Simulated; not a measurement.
# Ga2ReSb3: one candidate of a structure search

Aim: relax a trial structure of Ga2ReSb3 and see where it ends.

Computed with an electronic-structure code (DFT PBE, scalar-relativistic, plane waves, PAW, unless a step's input says otherwise).

### 1 The starting structure

Symmetry: P6/mmm, No. 191, hexagonal system. The conventional cell has a = 5.914 Å, b = 5.914 Å, c = 4.886 Å, α = 90.00°, β = 90.00°, γ = 120.00°. Ga (site symmetry -6m2) is surrounded by 6 Sb at 2.98 Å and 3 Ga at 3.41 Å and 3 Re at 3.41 Å. Re (site symmetry 6/mmm) is surrounded by 6 Ga at 3.41 Å and 12 Sb at 3.84 Å. Around Sb (site symmetry mmm) lie 4 Sb at 2.96 Å and 4 Ga at 2.98 Å.

As a file:

```cif
data_structure
_symmetry_space_group_name_H-M 'P 1'
_symmetry_Int_Tables_number 1
_cell_length_a 5.9138
_cell_length_b 5.9138
_cell_length_c 4.8862
_cell_angle_alpha 90.000
_cell_angle_beta 90.000
_cell_angle_gamma 120.000
_cell_volume 147.99
loop_
_atom_site_label
_atom_site_type_symbol
_atom_site_fract_x
_atom_site_fract_y
_atom_site_fract_z
_atom_site_occupancy
Ga1 Ga 0.66667 0.33333 0.00000 1
Ga2 Ga 0.33333 0.66667 0.00000 1
Re1 Re 0.00000 0.00000 0.00000 1
Sb1 Sb 0.50000 0.50000 0.50000 1
Sb2 Sb 0.50000 0.00000 0.50000 1
Sb3 Sb 0.00000 0.50000 0.50000 1
```

Recipe of the guess: species swapped into a database cell of EuCu3Pd2 (P6/mmm, No. 191), with Re on the Eu sites, Sb on the Cu sites and Ga on the Pd sites. Its size is a rough estimate.

### 2 Probe: one point on a coarse mesh

The input, input.yaml:

```yaml
crystal:
  lattice:
    - [5.91381109, 0.0, 0.0]
    - [-2.95690554, 5.12151063, 0.0]
    - [0.0, 0.0, 4.88620812]
  atoms:
    - { symbol: Ga, position: [0.66666667, 0.33333333, 0.0] }
    - { symbol: Ga, position: [0.33333333, 0.66666667, 0.0] }
    - { symbol: Re, position: [0.0, 0.0, 0.0] }
    - { symbol: Sb, position: [0.5, 0.5, 0.5] }
    - { symbol: Sb, position: [0.5, 0.0, 0.5] }
    - { symbol: Sb, position: [0.0, 0.5, 0.5] }
basis:
  ecutwfc: 420
kpoints:
  mp_grid: { grid: [3, 3, 4] }
hamiltonian:
  xc: pbe
scf:
  occupations: { method: gaussian, width: 0.1 }
  lower_state_search: "off"
output:
  forces: true
  stress: true
  eigenvalues: true
```

Command:

```
$ dft run input.yaml --threads 1 --pin off --max-ram 2048MiB --backend cpu --events-out ev --progress --plain --runs-dir out
```

What it wrote, cut to the lines that bear on the results:

```text
Warning: RAYON_NUM_THREADS=1 ignored (pool sized by the plan → 1); use --threads N
[...]
Pseudopotentials: kind: paw
Pseudopotential: Ga, paw, valence charge 13, recommended cutoff 420 eV (normal), Ga.paw
Pseudopotential: Re, paw, valence charge 15, recommended cutoff 420 eV (normal), Re.paw
Pseudopotential: Sb, paw, valence charge 15, recommended cutoff 420 eV (normal), Sb.paw
Functional definition: PBE
[...]
Crystal: 6 atoms, lattice volume = 147.992 Å³
Basis set: ecut = 420 eV, 2873 PW (Γ), exchange–correlation on 80×80×72 points (8 copies of the dense FFT grid, shifted against one another)
Bands: 52, of which v1, the nominal top of the filled ones, is band 43 counted from 1 (42 counted from 0)
[...]
SCF converged after 9 iterations
Free energy (F): -37879.533536 eV
[...]
E sigma→0 (E₀):  -37879.508493 eV
Entropy (-TS):   -0.050086 eV (-8.348 meV/atom)
Fermi energy:    11.010318 eV
[...]
--- Forces (eV/Å), atoms counted from 1 ---
  atom   1  Ga     0.00000000     0.00000000     0.00000000
  atom   2  Ga     0.00000000     0.00000000     0.00000000
  atom   3  Re    -0.00000000     0.00000000     0.00000000
  atom   4  Sb     0.00000000     0.00000000     0.00000000
  atom   5  Sb     0.00000000     0.00000000     0.00000000
  atom   6  Sb    -0.00000000     0.00000000     0.00000000
[...]
--- Stress (GPa, compression-positive) ---
       -2.588680      -0.000000       0.000000
       -0.000000      -2.588680       0.000000
        0.000000       0.000000       6.776582
  P = ⅓ Tr σ = 0.5331 GPa (5.331 kbar)
--- Band table (eV; the first three rows and the last of 9) ---
[...]
```

It took 8.2 s on 1 thread of Arm Neoverse N1, shared host; peak memory 0.42 GiB.

The probe gives pressure 0.5 GPa, largest force 0.00 eV/Å, gap on this mesh none (metal). The relaxation goes to the converged mesh at once.

### 3 Spin check on a coarse mesh

Edit input.yaml of step 2 so:

```diff
@@ -8,3 +8,3 @@
     - { symbol: Ga, position: [0.33333333, 0.66666667, 0.0] }
-    - { symbol: Re, position: [0.0, 0.0, 0.0] }
+    - { symbol: Re, position: [0.0, 0.0, 0.0], spin: 1.0 }
     - { symbol: Sb, position: [0.5, 0.5, 0.5] }
@@ -25 +25,4 @@
   eigenvalues: true
+  populations: true
+magnetization:
+  spin_polarized: true
```

Command:

```
$ dft run input.yaml --threads 1 --pin off --max-ram 2048MiB --backend cpu --events-out ev --progress --plain --runs-dir out
```

What it wrote, cut to the lines that bear on the results:

```text
[...]
SCF converged after 16 iterations
Magnetization: 4.1866 μB (45.0933 up, 40.9067 down)
Absolute magnetization: 4.3916 μB (∫|ρ↑−ρ↓|, with the PAW one-centre terms)
Spin contamination: 0.2270 ħ² per cell (⟨S²⟩ above its minimum at these occupations)
[...]
        0.000000       0.000000       9.988522
  P = ⅓ Tr σ = 4.3752 GPa (43.752 kbar)
--- Band table (eV; the first three rows and the last of 18) ---
[...]
--- Löwdin populations: 6 sites ---
  site symbol       q [e]    m [muB]
     0     Ga     13.4511    -0.0414
     1     Ga     13.4511    -0.0414
     2     Re     14.6601     4.1365
     3     Sb     14.6998     0.0379
     4     Sb     14.6998     0.0379
     5     Sb     14.6998     0.0379
  spilling = 0.003933 (of n_electrons = 86.000000)
```

Run time: 28 s. Hardware: 1 thread of Arm Neoverse N1, shared host; peak memory 0.48 GiB.

Site by site:

```csv
atom,moment in the atom's sphere (μB),Löwdin electrons
Ga1,-0.01,13.45
Ga2,-0.01,13.45
Re3,3.65,14.66
Sb4,0.04,14.70
Sb5,0.04,14.70
Sb6,0.04,14.70
```

The Löwdin counts miss 0.34 of the 86 electrons, which the atomic orbitals do not span, so they are no charges.

The same cell is solved with trial moments on Re. The largest site moment that stays is 3.65 μB and the cell's total 4.19 μB. The workflow keeps spin only above 0.25 μB on a site, so spin is kept from here on.

(Continued in part 2 of 4.)
